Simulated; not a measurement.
# An interface of Si2Ni on Si, part 4 of 4

This session takes Si and sets out to strain Si2Ni to the base's plane, then build the interface, and read its line-up and energy.

DFT PBE, scalar-relativistic, plane waves, PAW.

## (9) Relaxing the stack

input.yaml reads:

```yaml
crystal:
  lattice:
    - [3.8679403904, 0.0, 0.0]
    - [-1.9339701952, 3.3497346384, 0.0]
    - [0.0, 0.0, 14.4918634825]
  atoms:
    - { symbol: Si, position: [0.3333333333, 0.6666666667, 0.0345021191] }
    - { symbol: Si, position: [0.0, 1.0, 0.0889837271] }
    - { symbol: Si, position: [0.0, 1.0, 0.2524285513] }
    - { symbol: Si, position: [-0.3333333333, 1.3333333333, 0.3069101593] }
    - { symbol: Si, position: [-0.3333333333, 1.3333333333, 0.4703549834] }
    - { symbol: Si, position: [-0.6666666667, 1.6666666667, 0.5248365915] }
    - { symbol: Si, position: [-0.1666666667, 2.1666666667, 0.6179923131] }
    - { symbol: Ni, position: [-0.5000744094, 1.5000744094, 0.6716096254] }
    - { symbol: Si, position: [0.1665178478, 1.8334821522, 0.7252269377] }
    - { symbol: Si, position: [-0.5012154499, 2.5012154499, 0.8341117729] }
    - { symbol: Ni, position: [-0.8346231927, 1.8346231927, 0.8877290852] }
    - { symbol: Si, position: [-0.1680309354, 2.1680309354, 0.9413463975] }
basis:
  ecutwfc: 420
kpoints:
  mp_grid: { grid: [9, 9, 2] }
hamiltonian:
  xc: pbe
scf:
  occupations: { method: gaussian, width: 0.1 }
output:
  forces: true
  stress: true
  eigenvalues: true
  populations: true
  write_density: true
  write_potential: true
  elf: true
  volumetric_format: npy
relax:
  adjacent_minimum: "off"
  f_tol: 0.02
  max_steps: 70
  cell: { fix: [a, b, gamma, alpha, beta], stress_tol: 0.15 }
```

The run is started by

```bash
$ dft run input.yaml --threads 4 --pin off --max-ram 8192MiB --backend cpu --events-out ev --progress --plain --runs-dir out
```

Log:

```text
Warning: RAYON_NUM_THREADS=4 ignored (pool sized by the plan → 4); use --threads N
Engine: dft, aarch64-unknown-linux-gnu
Pseudopotentials: kind: paw
Pseudopotential: Si, paw, valence charge 4, recommended cutoff 420 eV (normal), Si.paw
Pseudopotential: Ni, paw, valence charge 18, recommended cutoff 420 eV (normal), Ni.paw
Functional definition: PBE
  parameter kappa = 0.804
  parameter beta = 0.06672455060314922
  exchange = pbe_x(kappa = kappa, mu = beta*pi^2/3)
  correlation = pbe_c(beta = beta)
Crystal: 12 atoms, lattice volume = 187.765 Å³
Basis set: ecut = 420 eV, 3697 PW (Γ), exchange–correlation on 54×54×200 points (8 copies of the dense FFT grid, shifted against one another)
Bands: 50, of which v1, the nominal top of the filled ones, is band 38 counted from 1 (37 counted from 0)
Symmetry: 2 space group operations
Space group: Cm (ITA 8), of the structure as read, at distance tolerance 5.7e-5 Å
k-points: 50 of 162 (time reversal used)
Non-local potential: Si, projectors of the file, l = 0: 2, l = 1: 2, l = 2: 2
Non-local potential: Ni, projectors of the file, l = 0: 3, l = 1: 2, l = 2: 3, l = 3: 1
PAW form: soft (Blöchl's): semilocal exchange-correlation on the pseudo side does not see the compensation charge
PAW one-centre angular grid: Si, 110 points (default); XC on 64 Gauss nodes
PAW one-centre angular grid: Ni, 590 points (default); XC on 64 Gauss nodes
Initial density: superposition of atomic densities (neutral atoms: chi_scale 0, normalization atom), corrected by the library's trained network
Initial wavefunctions: pseudopotential atomic-orbital guess
Functional: x = pbe(κ = 0.804, μ = 0.2195149727645171), c = pbe(β = 0.06672455060314922)
SCF iter   1: F=—  HF=-18036.572952 eV  |F-HF|=—  |Δ(HF+E_count)|=         —  Δρ=6.83e-3  dr2=1.57e-1  ethr=1.77e-3  ⟨swp⟩=8.2  Hψ=11855  notcnv=0  defer=9
preconditioner: auto → Kerker (q_TF=auto, 2.347 Å⁻¹)  [metal: Δε(μ)=0.015 eV  Ē_g=7.489 eV  σ=0.100 eV  W_gap=0.08  n_scr=52 (ndim 8)  ℏωp=21.0 eV  f_vac=0.000  D(μ)=3.90/eV (n_scr^D=26)]
SCF iter   2: F=—  HF=-18036.563050 eV  |F-HF|=—  |Δ(HF+E_count)|=   9.90e-3  Δρ=3.98e-3  dr2=7.32e-2  ethr=2.06e-4  ⟨swp⟩=1.1  Hψ=2904  notcnv=0  defer=15
SCF iter   3: F=—  HF=-18036.556198 eV  |F-HF|=—  |Δ(HF+E_count)|=   6.85e-3  Δρ=2.22e-3  dr2=1.43e-2  ethr=9.64e-5  ⟨swp⟩=2.3  Hψ=3283  notcnv=0  defer=15
SCF iter   4: F=—  HF=-18036.555474 eV  |F-HF|=—  |Δ(HF+E_count)|=   7.24e-4  Δρ=4.26e-4  dr2=8.61e-3  ethr=1.89e-5  ⟨swp⟩=1.1  Hψ=2333  notcnv=0  defer=15
SCF iter   5: F=—  HF=-18036.554981 eV  |F-HF|=—  |Δ(HF+E_count)|=   4.94e-4  Δρ=8.17e-4  dr2=3.01e-3  ethr=1.13e-5  ⟨swp⟩=1.0  Hψ=2285  notcnv=0  defer=15
SCF iter   6: F=—  HF=-18036.554613 eV  |F-HF|=—  |Δ(HF+E_count)|=   3.68e-4  Δρ=1.81e-4  dr2=3.48e-4  ethr=3.96e-6  ⟨swp⟩=2.1  Hψ=2823  notcnv=0  defer=15
SCF iter   7: F=—  HF=-18036.554594 eV  |F-HF|=—  |Δ(HF+E_count)|=   1.90e-5  Δρ=1.31e-4  dr2=2.57e-5  ethr=4.58e-7  ⟨swp⟩=1.9  Hψ=2414  notcnv=0  defer=15
SCF iter   8: F=—  HF=-18036.554633 eV  |F-HF|=—  |Δ(HF+E_count)|=   3.94e-5  Δρ=1.42e-5  dr2=6.67e-7  ethr=3.38e-8  ⟨swp⟩=2.3  Hψ=3498  notcnv=0  defer=65
SCF iter   9: F=—  HF=-18036.554633 eV  |F-HF|=—  |Δ(HF+E_count)|=   1.39e-7  Δρ=8.20e-6  dr2=1.04e-7  ethr=8.78e-10  ⟨swp⟩=2.0  Hψ=4064  notcnv=0  defer=67
SCF iter  10: F=-18036.554633 eV  HF=-18036.554633 eV  |F-HF|=1.90e-8  |Δ(HF+E_count)|=   1.46e-8  Δρ=3.95e-6  dr2=2.39e-8  ethr=1.32e-10  ⟨swp⟩=16.4  Hψ=18654  notcnv=0
SCF 1 converged in 10 iterations: F = -18036.554633 eV  dr2 = 2.39e-8
relax step   1: F+E_penalty+E_count = -18036.55463332 eV  Δ(F+E_penalty+E_count) = +0.000e0 eV  max|allowed force component| = 2.155e0 eV/Å  Δτ_max = 0.0000 Å  P = +6.804 GPa  Ω = 187.765 Å³  fix = [a, b, alpha, beta, gamma]  reactions: a +5.021, b +5.021 GPa; alpha -1.283, beta +1.283, gamma -9.545 GPa/rad  (10 SCF iters, dr2 threshold 1.00e-7 eV, accepted)
[... from here on, the SCF cycles and remarks between the steps are left out ...]
relax step   2: F+E_penalty+E_count = -18037.38778079 eV  Δ(F+E_penalty+E_count) = -8.331e-1 eV  max|allowed force component| = 1.412e0 eV/Å  Δτ_max = 0.1385 Å  P = +2.771 GPa  Ω = 192.895 Å³  energy of the carried Pulay correction = -1.003e-3 eV  fix = [a, b, alpha, beta, gamma]  reactions: a +1.426, b +1.426 GPa; alpha -1.578, beta +1.578, gamma -4.020 GPa/rad  (9 SCF iters, dr2 threshold 1.20e-6 eV, accepted)
relax step   3: F+E_penalty+E_count = -18037.93859857 eV  Δ(F+E_penalty+E_count) = -5.508e-1 eV  max|allowed force component| = 2.795e-1 eV/Å  Δτ_max = 0.1908 Å  P = -1.391 GPa  Ω = 200.887 Å³  energy of the carried Pulay correction = -2.512e-3 eV  fix = [a, b, alpha, beta, gamma]  reactions: a -1.972, b -1.972 GPa; alpha -1.409, beta +1.409, gamma +1.412 GPa/rad  (9 SCF iters, dr2 threshold 1.20e-6 eV, accepted)
relax step   4: F+E_penalty+E_count = -18037.89713528 eV  Δ(F+E_penalty+E_count) = +4.146e-2 eV  max|allowed force component| = 3.220e-1 eV/Å  Δτ_max = 0.0995 Å  P = +0.931 GPa  Ω = 197.251 Å³  energy of the carried Pulay correction = -1.833e-3 eV  fix = [a, b, alpha, beta, gamma]  (8 SCF iters, dr2 threshold 1.20e-6 eV, rejected (line search))
relax step   5: F+E_penalty+E_count = -18037.96145418 eV  Δ(F+E_penalty+E_count) = -2.286e-2 eV  max|allowed force component| = 4.911e-2 eV/Å  Δτ_max = 0.0283 Å  P = -0.824 GPa  Ω = 200.050 Å³  energy of the carried Pulay correction = -2.357e-3 eV  fix = [a, b, alpha, beta, gamma]  reactions: a -1.305, b -1.305 GPa; alpha -1.466, beta +1.466, gamma +1.037 GPa/rad  (12 SCF iters, accepted)
relax step   6: F+E_penalty+E_count = -18037.96199431 eV  Δ(F+E_penalty+E_count) = -5.401e-4 eV  max|allowed force component| = 1.291e-2 eV/Å  Δτ_max = 0.0088 Å  P = -0.882 GPa  Ω = 200.139 Å³  energy of the carried Pulay correction = -2.373e-3 eV  fix = [a, b, alpha, beta, gamma]  reactions: a -1.314, b -1.314 GPa; alpha -1.456, beta +1.456, gamma +0.967 GPa/rad  (6 SCF iters, dr2 threshold 1.51e-7 eV, accepted)
relax step   7: F+E_penalty+E_count = -18037.96715442 eV  Δ(F+E_penalty+E_count) = -5.160e-3 eV  max|allowed force component| = 1.308e-2 eV/Å  Δτ_max = 0.0000 Å  P = -0.837 GPa  Ω = 200.139 Å³  fix = [a, b, alpha, beta, gamma]  reactions: a -1.296, b -1.296 GPa; alpha -1.457, beta +1.457, gamma +0.956 GPa/rad  stress off target by 8.02e-2 GPa on what of the cell is left free  SCF on the basis re-selected at this cell (its energy is not comparable with the rows above)  (7 SCF iters)
basis re-selected at this cell: Δ(F+E_penalty+E_count) = -5.160e-3 eV, ΔP = +0.044 GPa vs the last step (what re-selecting the basis moved, of the pressure what is left beyond the Pulay correction that the steps carried, after the strain that the cell walked since its last selection, with what the two solves' SCF thresholds leave and, on support functions, any second-order correction that the steps lacked; it is no measure of the basis error at this ecutwfc). The dense FFT grid was sized anew with the basis: this SCF ran on 27×27×108 points, the steps before it on 27×27×100, so part of this shift can come from that change (see relax.cell in the input reference). This SCF's stress stands 8.02e-2 GPa from its target on what of the cell is left free (relax.cell.stress_tol is 1.50e-1 GPa) and its largest allowed force component is 1.31e-2 eV/Å (relax.f_tol is 2.00e-2 eV/Å): within both
SCF converged after 7 iterations
Free energy (F): -18037.967154 eV
Harris-Foulkes:  -18037.967154 eV  (|F-HF|=2.62e-10)
Internal energy: -18037.945513 eV  (E = F + TS)
E sigma→0 (E₀):  -18037.956334 eV
Entropy (-TS):   -0.021642 eV (-1.803 meV/atom)
Fermi energy:    9.135452 eV
--- Per-component energies (eV) ---
  E_band       = -800.273879
  E_kinetic    = 976.412031
  E_local      = -19648.767615  (includes V_loc(G=0)·N_el)
  E_nonlocal   = 1516.484998
  E_hartree    = 9057.152789
  E_xc         = -727.053651
  E_vxc        = -693.868967  (∫ρ·V_xc dr)
  E_paw        = -8380.202327  (= ΣΔE_a)
  E_vpaw       = -1064.844200  (= ΣTr[D̂ρ^β])
  E_aug_tail   = 0.001101  (compensation charges beyond the density's cutoff)
  E_ewald      = -831.972839
  E_smearing   = -0.021642  (= −TS)
  E_closure    = -0.000000  (closes the sum)
  Σ components = -18037.967154   (vs F -18037.967154, Δ=0.00e0)
--- Forces (eV/Å), atoms counted from 1 ---
  atom   1  Si    -0.00085273     0.00049232     0.00465862
  atom   2  Si     0.00241334    -0.00139334    -0.00035578
  atom   3  Si    -0.00380800     0.00219855    -0.00236940
  atom   4  Si     0.00344652    -0.00198985     0.00273848
  atom   5  Si    -0.00210631     0.00121608     0.00066637
  atom   6  Si     0.00101339    -0.00058508    -0.00515706
  atom   7  Si    -0.01268109     0.00732143     0.00477853
  atom   8  Ni     0.01169677    -0.00675313    -0.00488439
  atom   9  Si    -0.00260805     0.00150576     0.00591467
  atom  10  Si     0.00378780    -0.00218689    -0.00634902
  atom  11  Ni    -0.01307962     0.00755152     0.00502438
  atom  12  Si     0.01277788    -0.00737732    -0.00466558
  max |Σ_I F_I| component: 1.67e-7 eV/Å
--- Stress (GPa, compression-positive) ---
       -1.205809      -0.156123      -2.185143
       -0.156123      -1.386084       1.261593
       -2.185143       1.261593       0.080155
  P = ⅓ Tr σ = -0.8372 GPa (-8.372 kbar)
--- Band table (eV; the first three rows and the last of 50) ---
  k-point 0: bands = ["-95.2385", "-95.2384", "-55.6764", "-55.6763", "-55.6516", "-55.6514", "-55.5790", "-55.5786", "-4.2029", "-3.3507", "-2.7975", "-1.6691", "-1.4130", "1.3317", "2.1238", "4.0929", "4.1181", "4.4070", "4.4116", "4.4303", "5.0753", "5.8001", "5.9472", "5.9743", "6.0408", "6.5581", "6.9640", "7.4261", "7.5363", "7.7537", "7.9637", "8.1577", "8.3540", "8.5313", "8.8601", "8.8758", "9.8467", "9.9959", "10.0456", "10.3072", "10.5457", "10.6808", "10.8244", "10.9494", "11.1661", "11.3358", "11.4763", "11.7684", "11.8243", "11.9423"]
[... 3 lines left out ...]
--- Relaxed structure (6 steps of the walk, 5 accepted, 1 SCFs on fresh bases) ---
  F+E_penalty+E_count = -18037.96715442 eV   max|allowed force component| = 1.308e-2 eV/Å   (the final SCF, on the basis selected at the relaxed cell)
  cell:  # Å, volume = 200.1389 Å³
    - [3.8679403903955403, -2.574728292094693e-12, 5.80636650763507e-96]
    - [-1.9339701952, 3.34973463840515, -1.7107370456577826e-97]
    - [2.1754490055477143e-95, 1.1819849295855172e-95, 15.446903274134527]
  atoms:
    - { symbol: Si, position: [0.283805143472122, 0.7161948565278777, 0.041321417470338746] }
    - { symbol: Si, position: [-0.04133978153936413, 1.0413397815393641, 0.10027647279714544] }
    - { symbol: Si, position: [-0.001246494103728013, 1.0012464941037282, 0.2545163090652351] }
    - { symbol: Si, position: [-0.33267395443003966, 1.3326739544300399, 0.3048137779796998] }
    - { symbol: Si, position: [-0.292712449127315, 1.2927124491273152, 0.45905949658089057] }
    - { symbol: Si, position: [-0.6178554503621184, 1.6178554503621183, 0.5180216910333812] }
    - { symbol: Si, position: [-0.18632993920452856, 2.1863299392045277, 0.6338554841750184] }
    - { symbol: Ni, position: [-0.5195689088839095, 1.5195689088839088, 0.6768816617033652] }
    - { symbol: Si, position: [0.1492360449399881, 1.8507639550600112, 0.7289154991053705] }
    - { symbol: Si, position: [-0.4832783922117936, 2.483278392211793, 0.8304276445272925] }
    - { symbol: Ni, position: [-0.8144382085207433, 1.8144382085207436, 0.882459011868553] }
    - { symbol: Si, position: [-0.14769041632856972, 2.1476904163285697, 0.9254837971937094] }
--- Löwdin populations: 12 sites ---
  site symbol       q [e]
     0     Si      3.9835
     1     Si      3.9417
     2     Si      3.9705
     3     Si      3.9705
     4     Si      3.9417
     5     Si      3.9835
     6     Si      4.0869
     7     Ni     17.4647
     8     Si      4.0490
     9     Si      4.0490
    10     Ni     17.4647
    11     Si      4.0869
  spilling = 0.013258 (of n_electrons = 76.000000)
```

Run time: 2.1 min. Hardware: 4 threads of Arm Neoverse V1, shared host; peak memory 0.79 GiB.

Step by step:

```csv
step,energy from step 1 (eV/cell),largest force component (eV/Å),pressure (GPa),volume (Å³)
1,0.0000,2.1552,6.80,187.76
2,-0.8331,1.4123,2.77,192.90
3,-1.3840,0.2795,-1.39,200.89
4,-1.3425,0.3220,0.93,197.25
5,-1.4068,0.0491,-0.82,200.05
6,-1.4074,0.0129,-0.88,200.14
7,-1.4125,0.0131,-0.84,200.14
```

Step 1 is the start. Step 7 repeats the geometry before it on a plane-wave basis chosen anew for that cell, so its energy need not be comparable with the rows above. Step 4 was tried and not accepted.

|  | before | after | change |
| --- | --- | --- | --- |
| a (Å) | 3.868 | 3.868 | 0.0 % |
| b (Å) | 3.868 | 3.868 | 0.0 % |
| c (Å) | 14.492 | 15.447 | +6.6 % |
| volume (Å³/atom) | 15.65 | 16.68 | +6.6 % |
| shortest distance (Å) | 2.355 | 2.329 | -1.1 % |
| space group (0.01 Å) | C2/m | C2/m | same |

Plane-averaged electrostatic potential energy of an electron across the stack, counted from the Fermi level:

z (Å), V (eV) and a bar:
```
     0.00      -2.83 #####################
     0.29      -6.15 ###############
     0.57      -8.77 ###########
     0.86     -10.01 ########
     1.14     -10.40 ########
     1.43      -9.50 #########
     1.72      -7.68 #############
     2.29      -0.31 ##########################
     2.57       1.66 ##############################
     2.86       1.78 ##############################
     3.15       0.11 ###########################
     3.43      -3.71 ####################
     3.72      -7.65 #############
     4.00     -10.35 ########
     4.29     -11.75 #####
     4.58     -10.79 #######
     4.86      -8.30 ############
     5.15      -4.58 ##################
     5.44      -0.52 ##########################
     6.01       1.82 ##############################
     6.29       0.28 ###########################
     6.58      -3.36 #####################
     6.87      -7.09 ##############
     7.15      -9.24 ##########
     7.44     -10.30 ########
     7.72     -10.19 ########
     8.01      -9.11 ##########
     8.30      -6.80 ##############
     8.58      -3.46 ####################
     8.87      -1.47 ########################
     9.15      -2.83 ######################
     9.73     -10.19 ########
    10.01     -13.58 ##
    10.30     -14.60 
    10.58     -13.82 #
    10.87     -12.94 ###
    11.16     -10.75 #######
    11.44      -8.25 ############
    11.73      -5.43 #################
    12.01      -3.38 ####################
    12.30      -4.86 ##################
    12.59      -7.72 #############
    12.87     -10.22 ########
    13.44     -13.70 ##
    13.73     -14.49 
    14.02     -14.01 #
    14.30     -10.99 #######
    14.59      -7.13 ##############
    14.87      -3.47 ####################
    15.16      -1.47 ########################
```

Per atom:

```csv
atom,Löwdin electrons
Si1,3.98
Si2,3.94
Si3,3.97
Si4,3.97
Si5,3.94
Si6,3.98
Si7,4.09
Ni8,17.46
Si9,4.05
Si10,4.05
Ni11,17.46
Si12,4.09
```

The Löwdin counts miss 1.01 of the 76 electrons, which the atomic orbitals do not span, so they are no charges.

The maps below are laid out on this run's own conventional cell (a, b, c = 6.699, 3.868, 15.447 Å).

Density in a lattice plane of the grid's cell (edges 6.70 and 15.45 Å, at 0.000 of the third edge), which holds Si and Ni.

Ten even steps from ' ' (0.02 e/Å³) to '@' (27.37 e/Å³):
```
                    
  ..@@              
    ::              
                    
                    
        ..**        
          ==        
                    
                    
                    
                    
                    
                    
                    
                    
                    
                    
                    
                    
                    
```
Columns run along the first of these edges and rows up along the second, over one cell in 10 and 20 even steps from the bottom left corner. Atoms in the plane (fractional): Si at (0.28, 0.04), Si at (0.96, 0.10), Si at (1.00, 0.25), Si at (0.67, 0.30), Si at (0.71, 0.46), Si at (0.38, 0.52), Si at (0.81, 0.63), Ni at (0.48, 0.68), Si at (0.15, 0.73), Si at (0.52, 0.83), Ni at (0.19, 0.88), Si at (0.85, 0.93).

ELF in the same plane.

Ten even steps from ' ' (0.02) to '@' (0.93):
```
##::::==::  ..++--==
##::++::==--++##----
--::--::%%::==**----
::****==**--==::    
==::--**--====..  ..
##--==**::==::++--++
++----::::==::%%--==
--    ==++::--##++++
    --====**----++--
    ++++--@@@@--**--
    --++++%%##++====
          ::%%@@%%::
::..      ==##%%**::
--**--    ++----@@@@
++==--    ==++++@@##
@@##..      ....--%%
@@**..          ++%%
--@@%%++**::  ..**--
++@@##==**--    ==++
::--****++..  ..++++
```
Columns run along the first of these edges and rows up along the second, over one cell in 10 and 20 even steps from the bottom left corner. Atoms in the plane (fractional): Si at (0.28, 0.04), Si at (0.96, 0.10), Si at (1.00, 0.25), Si at (0.67, 0.30), Si at (0.71, 0.46), Si at (0.38, 0.52), Si at (0.81, 0.63), Ni at (0.48, 0.68), Si at (0.15, 0.73), Si at (0.52, 0.83), Ni at (0.19, 0.88), Si at (0.85, 0.93).

Both are smooth fields of the valence electrons: close to the nuclei they are not physical.

The highest ELF values outside the cores: 0.95 on the Si–Si line, 1.1 Å from Si; 0.82 on the Si–Ni line, 0.9 Å from Si.

## (10) A run with other settings

input.yaml reads:

```yaml
crystal:
  lattice:
    - [2.04682509, 0.0, 0.0]
    - [-1.02341255, 1.77260253, 0.0]
    - [0.0, 0.0, 8.17414593]
  atoms:
    - { symbol: Si, position: [0.2838051435, 0.7161948565, 0.0413214175] }
    - { symbol: Si, position: [-0.0413397815, 1.0413397815, 0.1002764728] }
    - { symbol: Si, position: [-0.0012464941, 1.0012464941, 0.2545163091] }
    - { symbol: Si, position: [-0.3326739544, 1.3326739544, 0.304813778] }
    - { symbol: Si, position: [-0.2927124491, 1.2927124491, 0.4590594966] }
    - { symbol: Si, position: [-0.6178554504, 1.6178554504, 0.518021691] }
    - { symbol: Si, position: [-0.1863299392, 2.1863299392, 0.6338554842] }
    - { symbol: Ni, position: [-0.5195689089, 1.5195689089, 0.6768816617] }
    - { symbol: Si, position: [0.1492360449, 1.8507639551, 0.7289154991] }
    - { symbol: Si, position: [-0.4832783922, 2.4832783922, 0.8304276445] }
    - { symbol: Ni, position: [-0.8144382085, 1.8144382085, 0.8824590119] }
    - { symbol: Si, position: [-0.1476904163, 2.1476904163, 0.9254837972] }
basis:
  ecutwfc: 420
kpoints:
  mp_grid: { grid: [9, 9, 2] }
hamiltonian:
  xc: pbe
scf:
  occupations: { method: gaussian, width: 0.1 }
  max_iter: 100
output:
  forces: true
  eigenvalues: true
  stress: true
```

The run is started by

```bash
$ dft run input.yaml --threads 4 --pin off --max-ram 8192MiB --backend cpu --events-out ev --progress --plain --runs-dir out
```

Log, shortened:

```text
Warning: RAYON_NUM_THREADS=4 ignored (pool sized by the plan → 4); use --threads N
[...]
Pseudopotentials: kind: paw
Pseudopotential: Si, paw, valence charge 4, recommended cutoff 420 eV (normal), Si.paw
Pseudopotential: Ni, paw, valence charge 18, recommended cutoff 420 eV (normal), Ni.paw
Functional definition: PBE
[...]
Crystal: 12 atoms, lattice volume = 29.657 Å³
[...]
  atom   5  Si     9.92475565    -5.73006033   -47.33683357
  atom   6  Si    -6.12789101     3.53793951   -37.83307642
  atom   7  Si    -7.01314094     4.04903880   -54.31328076
  atom   8  Ni     6.31340930    -3.64504855   -32.56734449
[...]
--- Stress (GPa, compression-positive) ---
     7545.612714     160.456078     173.126555
      160.456078    7730.891436     -99.954663
      173.126576     -99.954675    7248.407611
  P = ⅓ Tr σ = 7508.3039 GPa (75083.039 kbar)
--- Band table (eV; the first three rows and the last of 50) ---
[...]
```

It took 43 s on 4 threads of Arm Neoverse V1, shared host; peak memory 0.4 GiB.

## (11) Can this result be trusted?

The program finished normally. It gives a pressure of 7508 GPa and a largest force of 54.9 eV/Å, far from the sound run.

Lengths in ångström are taken as bohr, or scaled as if they were, so every distance is 0.53 of its value. The shortest distance in the input is 1.23 Å, between atoms 7 (Si) and 8 (Ni).

The cure: give the lengths in the unit that the input reads.

```csv
run,ending,energy change,pressure (GPa),gap (eV),force (eV/Å),cycles,time
step 9,converged,0,-0.8,0.00,0.02,-,2.1 min
altered,converged,+74.68 eV/atom,7508.3,0.00,54.92,21,43 s
```

Changing the structure moves the energy by +74.68 eV/atom, and the pressure goes from -0.8 to 7508.3 GPa and the largest force goes from 0.02 to 54.92 eV/Å.

The plane's vectors are held, so a pressure remains.

## (12) What the interface gives

```csv
quantity,value
distance across the interface (one of the two),1.79 Å
slope of the mean potential in base and film,"0.000, 0.000 eV/Å"
"excess energy, both interfaces",2.10 J/m²
```

## (13) What came out

What follows sums up all 4 parts.

```
                                         quantity           value
         strain of the film in the plane (xx, yy)  +0.4 %, +0.4 %
                        strain energy of the film      0 meV/atom
    excess energy, both interfaces (shift (0, 0))       0.55 J/m²
excess energy, both interfaces (shift (0.5, 0.5))       2.10 J/m²
```

What this shows: One of the two crystals has no gap at this level and strain. Whether it is a true metal or a gap closed by the functional was not tested, so no barrier is read. Against the base's bulk and the strained film's bulk the cell costs 0.55 J/m² for its two interfaces. Against the base's bulk and the strained film's bulk the cell costs 2.10 J/m² for its two interfaces. Spin polarisation is off in the runs that give these values; a magnetic solution could lie lower.
